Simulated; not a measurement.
# TmCoAu3: a trial structure relaxed, part 3 of 4

The task: take a trial cell of TmCoAu3 to zero force and stress.

DFT PBE, scalar-relativistic, plane waves, PAW; 4f electrons in the core of a trivalent norm-conserving potential. The steps go on from the part before.

## (4) Final relaxation

The end of the coarse run is made exact in the group found at a tolerance of 0.06 Å and reduced to its primitive cell.

input.yaml

```yaml
crystal:
  lattice:
    - [5.3051740336, 0.0, 0.0]
    - [0.0, 5.3051740336, 0.0]
    - [0.0, 0.0, 5.3051740336]
  atoms:
    - { symbol: Tm, position: [0.5, 0.5, 0.5] }
    - { symbol: Co, position: [0.0, 0.0, 0.0], spin: 2.62 }
    - { symbol: Au, position: [0.5, 0.0, 0.5] }
    - { symbol: Au, position: [0.0, 0.5, 0.5] }
    - { symbol: Au, position: [0.5, 0.5, 0.0] }
basis:
  ecutwfc: 690
kpoints:
  mp_grid: { grid: [8, 8, 8] }
hamiltonian:
  xc: pbe
  pseudopotentials:
    kind: paw
    paw: { Tm: "pseudopotentials/pbe/nc/lanthanide_3plus/Tm.nc.paw" }
scf:
  occupations: { method: gaussian, width: 0.1 }
output:
  forces: true
  stress: true
  eigenvalues: true
  populations: true
magnetization:
  spin_polarized: true
relax:
  adjacent_minimum: "off"
  f_tol: 0.01
  max_steps: 80
  cell: { stress_tol: 0.05 }
```

The run is started by

```
$ dft run input.yaml --threads 1 --pin off --max-ram 2560MiB --backend cpu --events-out ev --progress --plain --runs-dir out
```

What it wrote:

```text
Warning: RAYON_NUM_THREADS=1 ignored (pool sized by the plan → 1); use --threads N
Tm: read from a norm-conserving record beside PAW files; such a site has no one-centre terms, and under a hybrid no exact exchange with its core (scaled_semilocal), whatever hamiltonian.pseudopotentials.frozen_core_exchange says
Engine: dft, x86_64-unknown-linux-gnu
Pseudopotentials: kind: paw
Pseudopotential: Tm, nc, valence charge 11, recommended cutoff 680.284656 eV (normal), <dir>
Pseudopotential: Co, paw, valence charge 17, recommended cutoff 420 eV (normal), Co.paw
Pseudopotential: Au, paw, valence charge 19, recommended cutoff 420 eV (normal), Au.paw
Functional definition: PBE
  parameter kappa = 0.804
  parameter beta = 0.06672455060314922
  exchange = pbe_x(kappa = kappa, mu = beta*pi^2/3)
  correlation = pbe_c(beta = beta)
Crystal: 5 atoms, lattice volume = 149.313 Å³
Basis set: ecut = 690 eV, 6187 PW (Γ), exchange–correlation on 96×96×96 points (8 copies of the dense FFT grid, shifted against one another)
Bands: 53, of which v1, the nominal top of the filled ones, is band 43 counted from 1 (42 counted from 0)
Symmetry: 48 space group operations
Space group: Pm-3m (ITA 221), of the structure as read, at distance tolerance 5.3e-5 Å
Magnetic group: BNS 221.92 (UNI 1594), of the structure as read, at distance tolerance 5.3e-5 Å
k-points: 35 of 512
Non-local potential: Tm, projectors of the file, l = 0: 2, l = 1: 2, l = 2: 2, l = 3: 1
Non-local potential: Co, projectors of the file, l = 0: 3, l = 1: 2, l = 2: 3, l = 3: 1
Non-local potential: Au, projectors of the file, l = 0: 3, l = 1: 2, l = 2: 2, l = 3: 1
PAW form: soft (Blöchl's): semilocal exchange-correlation on the pseudo side does not see the compensation charge
PAW one-centre angular grid: Co, 590 points (default); XC on 64 Gauss nodes
PAW one-centre angular grid: Au, 590 points (default); XC on 64 Gauss nodes
Initial density: superposition of atomic densities (chi_scale 0.1, normalization cell, long waves kept (reshape's long-wave potential 0.00 eV rms))
Starting moments: Σ|m| = 2.62 μB on 1 of 5 sites
Initial wavefunctions: pseudopotential atomic-orbital guess
Functional: x = pbe(κ = 0.804, μ = 0.2195149727645171), c = pbe(β = 0.06672455060314922)
SCF iter   1: F=—  HF=-45821.510444 eV  |F-HF|=—  |Δ(HF+E_count)|=         —  Δρ=8.57e-2 (↑6.20e-2 ↓8.57e-2)  dr2=4.11e1  dr2_m=4.02e-1  M=2.159 μB ∫|m|=2.224 μB  β_m=0.30  ethr=3.10e-3  ⟨swp⟩=6.2  Hψ=13005  notcnv=0
Mixer restart at iter 1: flushing history
preconditioner: auto → Kerker (q_TF=auto, 2.484 Å⁻¹)  [metal: Δε(μ)=0.001 eV  Ē_g=4.656 eV  σ=0.100 eV  W_gap=0.01  n_scr=32 (ndim 8)  ℏωp=20.4 eV  f_vac=0.041  D(μ)=17.06/eV (n_scr^D=250)]
spin=Collinear: Kerker preconditioning applied to the charge; magnetization (m = ρ↑ − ρ↓) channel mixes plain (no charge-response kernel on spin).
SCF iter   2: F=—  HF=-45817.931887 eV  |F-HF|=—  |Δ(HF+E_count)|=    3.58e0  Δρ=2.43e-2 (↑2.17e-2 ↓2.43e-2)  dr2=5.26e0  dr2_m=1.40e-2  M=2.398 μB ∫|m|=2.479 μB  β_m=0.36  ethr=3.10e-3  ⟨swp⟩=3.0  Hψ=7950  notcnv=0  defer=220
SCF iter   3: F=—  HF=-45816.963381 eV  |F-HF|=—  |Δ(HF+E_count)|=   9.69e-1  Δρ=1.16e-2 (↑8.95e-3 ↓1.16e-2)  dr2=8.46e-1  dr2_m=1.16e-2  M=2.368 μB ∫|m|=2.453 μB  β_m=0.42  ethr=3.10e-3  ⟨swp⟩=3.0  Hψ=6318  notcnv=0  defer=239
SCF iter   4: F=—  HF=-45816.886253 eV  |F-HF|=—  |Δ(HF+E_count)|=   7.71e-2  Δρ=6.19e-3 (↑5.55e-3 ↓6.19e-3)  dr2=1.23e-1  dr2_m=6.91e-3  M=2.374 μB ∫|m|=2.474 μB  β_m=0.59  ethr=9.95e-4  ⟨swp⟩=3.0  Hψ=5702  notcnv=0  defer=249
SCF iter   5: F=—  HF=-45817.984151 eV  |F-HF|=—  |Δ(HF+E_count)|=         —  Δρ=3.32e-2 (↑3.21e-3 ↓3.32e-2)  dr2=2.61e-1  dr2_m=3.85e-1  M=2.383 μB ∫|m|=2.439 μB  β_m=1.00  ethr=1.44e-4  ⟨swp⟩=2.1  Hψ=7677  notcnv=0  defer=260
Mixer restart at iter 5: flushing history
SCF iter   6: F=—  HF=-45817.279349 eV  |F-HF|=—  |Δ(HF+E_count)|=   7.05e-1  Δρ=2.46e-3 (↑1.50e-3 ↓2.46e-3)  dr2=1.30e-2  dr2_m=1.02e-3  M=2.405 μB ∫|m|=2.447 μB  β_m=0.59  ethr=5.88e-5  ⟨swp⟩=2.1  Hψ=6975  notcnv=0  defer=260
SCF iter   7: F=—  HF=-45817.284105 eV  |F-HF|=—  |Δ(HF+E_count)|=   4.76e-3  Δρ=1.29e-3 (↑9.54e-4 ↓1.29e-3)  dr2=4.24e-3  dr2_m=5.35e-4  M=2.408 μB ∫|m|=2.447 μB  β_m=0.79  ethr=1.53e-5  ⟨swp⟩=2.3  Hψ=5292  notcnv=0  defer=259
SCF iter   8: F=—  HF=-45817.287129 eV  |F-HF|=—  |Δ(HF+E_count)|=   3.02e-3  Δρ=1.38e-3 (↑4.48e-4 ↓1.38e-3)  dr2=3.49e-3  dr2_m=3.44e-4  M=2.404 μB ∫|m|=2.439 μB  β_m=0.81  ethr=4.99e-6  ⟨swp⟩=2.0  Hψ=5421  notcnv=0  defer=262
SCF iter   9: F=—  HF=-45817.287642 eV  |F-HF|=—  |Δ(HF+E_count)|=   5.13e-4  Δρ=6.48e-4 (↑6.48e-4 ↓5.45e-4)  dr2=1.13e-3  dr2_m=6.31e-6  M=2.411 μB ∫|m|=2.446 μB  β_m=0.70  ethr=4.11e-6  ⟨swp⟩=2.0  Hψ=6606  notcnv=0  defer=262
SCF iter  10: F=—  HF=-45817.287461 eV  |F-HF|=—  |Δ(HF+E_count)|=   1.81e-4  Δρ=1.52e-4 (↑1.14e-4 ↓1.52e-4)  dr2=1.12e-4  dr2_m=1.86e-6  M=2.409 μB ∫|m|=2.444 μB  β_m=0.78  ethr=1.33e-6  ⟨swp⟩=2.0  Hψ=6569  notcnv=0  defer=262
SCF iter  11: F=—  HF=-45817.287508 eV  |F-HF|=—  |Δ(HF+E_count)|=   4.71e-5  Δρ=2.04e-4 (↑1.07e-4 ↓2.04e-4)  dr2=1.16e-4  dr2_m=4.37e-6  M=2.411 μB ∫|m|=2.446 μB  β_m=0.78  ethr=1.32e-7  ⟨swp⟩=2.0  Hψ=4383  notcnv=0  defer=262
SCF iter  12: F=—  HF=-45817.287530 eV  |F-HF|=—  |Δ(HF+E_count)|=   2.25e-5  Δρ=2.11e-5 (↑2.11e-5 ↓2.03e-5)  dr2=5.10e-6  dr2_m=1.15e-8  M=2.411 μB ∫|m|=2.446 μB  β_m=0.89  ethr=1.32e-7  ⟨swp⟩=2.0  Hψ=6487  notcnv=0  defer=262
SCF iter  13: F=—  HF=-45817.287529 eV  |F-HF|=—  |Δ(HF+E_count)|=   1.11e-6  Δρ=2.23e-5 (↑8.62e-6 ↓2.23e-5)  dr2=1.33e-6  dr2_m=9.17e-8  M=2.411 μB ∫|m|=2.446 μB  β_m=0.92  ethr=6.01e-9  ⟨swp⟩=2.0  Hψ=4945  notcnv=0  defer=262
SCF iter  14: F=—  HF=-45817.287530 eV  |F-HF|=—  |Δ(HF+E_count)|=   5.05e-7  Δρ=2.61e-6 (↑1.94e-6 ↓2.61e-6)  dr2=2.51e-8  dr2_m=2.06e-9  M=2.411 μB ∫|m|=2.446 μB  β_m=0.96  ethr=1.56e-9  ⟨swp⟩=2.0  Hψ=4895  notcnv=0  defer=262
SCF iter  15: F=-45817.287530 eV  HF=-45817.287530 eV  |F-HF|=6.61e-9  |Δ(HF+E_count)|=   7.81e-8  Δρ=2.16e-6 (↑5.12e-7 ↓2.16e-6)  dr2=1.05e-8  dr2_m=1.61e-9  M=2.411 μB ∫|m|=2.446 μB  ethr=2.95e-11  ⟨swp⟩=9.6  Hψ=14671  notcnv=0
SCF 1 converged in 15 iterations: F = -45817.287530 eV  dr2 = 1.05e-8
relax step   1: F+E_penalty+E_count = -45817.28752992 eV  Δ(F+E_penalty+E_count) = +0.000e0 eV  max|allowed force component| = 7.152e-29 eV/Å  Δτ_max = 0.0000 Å  P = -0.040 GPa  Ω = 149.313 Å³  (15 SCF iters, dr2 threshold 1.00e-7 eV, accepted)
Initial density: handed on by an earlier stage of this run
Starting moments: Σ|m| = 2.62 μB on 1 of 5 sites; this step starts from the density that it was given
Initial wavefunctions: pseudopotential atomic-orbital guess (no wavefunctions were taken with the density)
iter 1 solved again at ethr=2.48e-7 eV; its pass at ethr=3.10e-3 eV (dr2=2.11e-4 eV) is discarded
SCF iter   1: F=—  HF=-45817.287665 eV  |F-HF|=—  |Δ(HF+E_count)|=         —  Δρ=1.48e-6 (↑1.48e-6 ↓1.44e-6)  dr2=1.23e-8  dr2_m=1.31e-10  M=2.411 μB ∫|m|=2.446 μB  β_m=0.65  ethr=2.48e-7  ⟨swp⟩=3.0  Hψ=21907  notcnv=0
eigensolver tolerance schedule: the retry pair's looser diagonalisation over-reported the residual by 17182.27 of it (diagonalisation noise at an unbounded share of the residual, at the tolerance the schedule requests for it); recorded, not acted on — ethr = c·dr2/N_el stays at c = 1.0e-1
preconditioner: auto → Kerker (q_TF=auto, 2.168 Å⁻¹)  [metal: Δε(μ)=0.023 eV  Ē_g=6.031 eV  σ=0.100 eV  W_gap=0.13  n_scr=26 (ndim 8)  ℏωp=20.4 eV  f_vac=0.047  D(μ)=2.56/eV (n_scr^D=18)]
spin=Collinear: Kerker preconditioning applied to the charge; magnetization (m = ρ↑ − ρ↓) channel mixes plain (no charge-response kernel on spin).
SCF iter   2: F=—  HF=-45817.287530 eV  |F-HF|=—  |Δ(HF+E_count)|=   1.35e-4  Δρ=1.43e-6 (↑1.43e-6 ↓1.22e-6)  dr2=1.06e-8  dr2_m=5.46e-11  M=2.411 μB ∫|m|=2.446 μB  β_m=0.34  ethr=1.44e-11  ⟨swp⟩=4.0  Hψ=8900  notcnv=0
SCF iter   3: F=—  HF=-45817.287530 eV  |F-HF|=—  |Δ(HF+E_count)|=   2.15e-9  Δρ=6.65e-7 (↑6.65e-7 ↓6.02e-7)  dr2=2.64e-9  dr2_m=2.06e-11  M=2.411 μB ∫|m|=2.446 μB  β_m=0.67  ethr=1.25e-11  ⟨swp⟩=2.4  Hψ=5286  notcnv=0
SCF iter   4: F=—  HF=-45817.287530 eV  |F-HF|=—  |Δ(HF+E_count)|=  4.58e-10  Δρ=3.21e-7 (↑3.21e-7 ↓3.18e-7)  dr2=6.83e-10  dr2_m=7.31e-12  M=2.411 μB ∫|m|=2.446 μB  β_m=0.72  ethr=3.11e-12  ⟨swp⟩=2.0  Hψ=5220  notcnv=0
SCF iter   5: F=—  HF=-45817.287530 eV  |F-HF|=—  |Δ(HF+E_count)|=  5.09e-10  Δρ=5.53e-7 (↑5.53e-7 ↓4.68e-7)  dr2=1.16e-9  dr2_m=4.57e-12  M=2.411 μB ∫|m|=2.446 μB  β_m=0.59  ethr=1.00e-12  ⟨swp⟩=2.0  Hψ=6489  notcnv=0
SCF iter   6: F=—  HF=-45817.287530 eV  |F-HF|=—  |Δ(HF+E_count)|=  1.75e-10  Δρ=3.36e-7 (↑3.36e-7 ↓2.96e-7)  dr2=5.34e-10  dr2_m=1.95e-12  M=2.411 μB ∫|m|=2.446 μB  β_m=0.79  ethr=1.00e-12  ⟨swp⟩=2.0  Hψ=4045  notcnv=0
SCF iter   7: F=—  HF=-45817.287530 eV  |F-HF|=—  |Δ(HF+E_count)|=  1.16e-10  Δρ=1.58e-7 (↑1.58e-7 ↓1.40e-7)  dr2=1.13e-10  dr2_m=3.94e-13  M=2.411 μB ∫|m|=2.446 μB  β_m=0.90  ethr=1.00e-12  ⟨swp⟩=1.1  Hψ=3716  notcnv=0
SCF iter   8: F=-45817.287530 eV  HF=-45817.287530 eV  |F-HF|=1.46e-11  |Δ(HF+E_count)|=  4.37e-11  Δρ=7.94e-8 (↑3.83e-8 ↓7.94e-8)  dr2=1.62e-11  dr2_m=1.60e-12  M=2.411 μB ∫|m|=2.446 μB  ethr=1.00e-12  ⟨swp⟩=3.1  Hψ=12081  notcnv=0
SCF 2 converged in 8 iterations: F = -45817.287530 eV  dr2 = 1.62e-11
relax step   2: F+E_penalty+E_count = -45817.28752993 eV  Δ(F+E_penalty+E_count) = -8.600e-9 eV  max|allowed force component| = 7.131e-29 eV/Å  Δτ_max = 0.0000 Å  P = -0.040 GPa  Ω = 149.313 Å³  stress off target by 4.01e-2 GPa  SCF on the basis re-selected at this cell (its energy is not comparable with the rows above)  (8 SCF iters)
basis re-selected at this cell: Δ(F+E_penalty+E_count) = -8.600e-9 eV, ΔP = -0.000 GPa vs the last step (what re-selecting the basis moved, of the pressure what is left beyond the Pulay correction that the steps carried, after the strain that the cell walked since its last selection, with what the two solves' SCF thresholds leave and, on support functions, any second-order correction that the steps lacked; it is no measure of the basis error at this ecutwfc). This SCF's stress stands 4.01e-2 GPa from its target on what of the cell is left free (relax.cell.stress_tol is 5.00e-2 GPa) and its largest allowed force component is 7.13e-29 eV/Å (relax.f_tol is 1.00e-2 eV/Å): within both
SCF converged after 8 iterations
Magnetization: 2.4112 μB (43.7056 up, 41.2944 down)
Absolute magnetization: 2.4461 μB (∫|ρ↑−ρ↓|, with the PAW one-centre terms)
Spin contamination: 0.0527 ħ² per cell (⟨S²⟩ above its minimum at these occupations)
Per-site moments (μB) at R_I (Å): [(0.0003461188346809099, 1.09419214443), (2.3325724579658824, 1.5474213704950066), (0.01601178376019763, 1.09419214443), (0.016011783760198267, 1.09419214443), (0.01601178376019861, 1.09419214443)]
Free energy (F): -45817.287530 eV
Harris-Foulkes:  -45817.287530 eV  (|F-HF|=1.46e-11)
Internal energy: -45817.274733 eV  (E = F + TS)
E sigma→0 (E₀):  -45817.281132 eV
Entropy (-TS):   -0.012797 eV (-2.559 meV/atom)
Fermi energy:    8.694912 eV
--- Per-component energies (eV) ---
  E_band       = -1849.357686
  E_kinetic    = 2575.462696
  E_local      = -13136.680737  (includes V_loc(G=0)·N_el)
  E_nonlocal   = 676.139007
  E_hartree    = 5432.421819
  E_xc         = -1152.216707
  E_vxc        = -1230.131624  (∫ρ·V_xc dr)
  E_paw        = -30648.721712  (= ΣΔE_a)
  E_vpaw       = -1598.990790  (= ΣTr[D̂ρ^β])
  E_aug_tail   = 0.000153  (compensation charges beyond the density's cutoff)
  E_ewald      = -9563.679253
  E_smearing   = -0.012797  (= −TS)
  E_closure    = 0.000000  (closes the sum)
  Σ components = -45817.287530   (vs F -45817.287530, Δ=0.00e0)
--- Forces (eV/Å), atoms counted from 1 ---
  atom   1  Tm     0.00000000    -0.00000000     0.00000000
  atom   2  Co    -0.00000000     0.00000000    -0.00000000
  atom   3  Au     0.00000000    -0.00000000    -0.00000000
  atom   4  Au     0.00000000     0.00000000    -0.00000000
  atom   5  Au     0.00000000    -0.00000000     0.00000000
  max |Σ_I F_I| component: 3.24e-28 eV/Å
--- Stress (GPa, compression-positive) ---
       -0.040101       0.000000       0.000000
        0.000000      -0.040101       0.000000
        0.000000       0.000000      -0.040101
  P = ⅓ Tr σ = -0.0401 GPa (-0.401 kbar)
--- Band table (eV; the first three rows and the last of 70) ---
  k-point 0 ↑: bands = ["-96.4612", "-96.4611", "-96.4611", "-86.9730", "-50.3156", "-50.3156", "-50.3156", "-48.2309", "-48.2309", "-48.2309", "-47.7403", "-47.7403", "-47.7403", "-47.7398", "-47.7398", "-47.7398", "-44.1268", "-17.0378", "-17.0378", "-17.0378", "2.3354", "3.4162", "3.4162", "3.7950", "3.7950", "3.7950", "4.2817", "4.9798", "4.9798", "5.3933", "5.3933", "5.3933", "5.4445", "5.4445", "5.4445", "5.8874", "6.1790", "6.1790", "7.1855", "7.1855", "7.1855", "7.7731", "7.7731", "9.9053", "9.9053", "9.9053", "10.0928", "13.0700", "13.0700", "13.0700", "14.8013", "14.8013", "14.8013"]
  k-point 1 ↑: bands = ["-96.4612", "-96.4611", "-96.4611", "-86.9730", "-50.3156", "-50.3156", "-50.3156", "-48.2315", "-48.2309", "-48.2309", "-47.7403", "-47.7403", "-47.7403", "-47.7398", "-47.7398", "-47.7398", "-44.1257", "-17.0482", "-17.0380", "-17.0380", "2.4211", "3.4195", "3.5268", "3.8006", "3.8497", "3.8497", "4.3276", "4.9891", "5.0156", "5.3350", "5.3350", "5.3933", "5.4376", "5.4444", "5.4444", "5.8654", "6.1696", "6.1796", "7.1663", "7.1663", "7.1851", "7.4954", "7.7551", "9.4082", "10.0118", "10.0118", "10.8470", "12.8227", "12.8227", "13.0623", "14.3719", "14.4419", "14.7131"]
  k-point 2 ↑: bands = ["-96.4612", "-96.4611", "-96.4611", "-86.9730", "-50.3156", "-50.3156", "-50.3156", "-48.2330", "-48.2309", "-48.2309", "-47.7403", "-47.7402", "-47.7402", "-47.7399", "-47.7399", "-47.7398", "-44.1231", "-17.0732", "-17.0387", "-17.0387", "2.6033", "3.4273", "3.8144", "3.8749", "4.0040", "4.0040", "4.4648", "5.0118", "5.1150", "5.1706", "5.1706", "5.3934", "5.4208", "5.4461", "5.4461", "5.8001", "6.1352", "6.1810", "6.8390", "7.1241", "7.1241", "7.1840", "7.7104", "9.2286", "10.2958", "10.2958", "11.2917", "12.3531", "12.3531", "13.0438", "13.6913", "13.8792", "14.3467"]
  k-point 34 ↓: bands = ["-96.4543", "-96.4543", "-96.4543", "-84.4856", "-48.2410", "-48.2210", "-48.2210", "-47.8689", "-47.8689", "-47.8689", "-47.7332", "-47.7332", "-47.7332", "-47.7296", "-47.7296", "-47.7296", "-44.1053", "-17.1122", "-17.1122", "-17.1122", "4.2899", "4.2899", "4.2899", "4.8264", "4.8264", "4.8264", "4.8334", "4.8334", "4.8334", "4.8373", "5.6255", "5.6255", "5.6997", "5.6997", "5.6997", "7.1976", "7.1976", "7.1976", "7.5078", "8.1901", "8.1901", "8.1901", "8.7240", "8.7240", "8.7240", "9.6489", "9.6489", "9.8541", "10.0619", "10.0619", "12.8849", "12.8849", "12.8849"]
--- Relaxed structure (1 steps of the walk, 1 accepted, 1 SCFs on fresh bases) ---
  F+E_penalty+E_count = -45817.28752993 eV   max|allowed force component| = 7.131e-29 eV/Å   (the final SCF, on the basis selected at the relaxed cell)
  cell:  # Å, volume = 149.3134 Å³
    - [5.3051740336, 0.0, 0.0]
    - [0.0, 5.3051740336, 0.0]
    - [0.0, 0.0, 5.3051740336]
  atoms:
    - { symbol: Tm, position: [0.5, 0.5, 0.5] }
    - { symbol: Co, position: [0.0, 0.0, 0.0] }
    - { symbol: Au, position: [0.5, 0.0, 0.5] }
    - { symbol: Au, position: [0.0, 0.5, 0.5] }
    - { symbol: Au, position: [0.5, 0.5, 0.0] }
--- Löwdin populations: 5 sites ---
  site symbol       q [e]    m [muB]
     0     Tm     11.1609    -0.0014
     1     Co     16.4818     2.3937
     2     Au     19.0216     0.0146
     3     Au     19.0216     0.0146
     4     Au     19.0216     0.0146
  spilling = 0.003440 (of n_electrons = 85.000000)
```

Wall time 3.7 min (1 thread of Intel Xeon at 2.70GHz, shared host); peak memory 1.1 GiB.

Relaxation path:

```csv
step,energy from step 1 (eV/cell),largest force component (eV/Å),pressure (GPa),volume (Å³)
1,0.0000,0.0000,-0.04,149.31
2,0.0000,0.0000,-0.04,149.31
```

Step 1 is the start. Step 2 repeats the geometry before it on a plane-wave basis chosen anew for that cell, so its energy need not be comparable with the rows above.

|  | before | after | change |
| --- | --- | --- | --- |
| a (Å) | 5.305 | 5.305 | 0.0 % |
| b (Å) | 5.305 | 5.305 | 0.0 % |
| c (Å) | 5.305 | 5.305 | 0.0 % |
| volume (Å³/atom) | 29.86 | 29.86 | 0.0 % |
| shortest distance (Å) | 2.653 | 2.653 | 0.0 % |
| space group (0.01 Å) | Pm-3m | Pm-3m | same |

The run keeps the 48 symmetry operations of the start, so it could not have lowered the symmetry.

By site:

```
atom  moment in the atom's sphere (μB)  Löwdin electrons
 Tm1                              0.00             11.16
 Co2                              2.33             16.48
 Au3                              0.02             19.02
 Au4                              0.02             19.02
 Au5                              0.02             19.02
```

The Löwdin counts miss 0.29 of the 85 electrons, which the atomic orbitals do not span, so they are no charges.

[end of part 3 of 4]
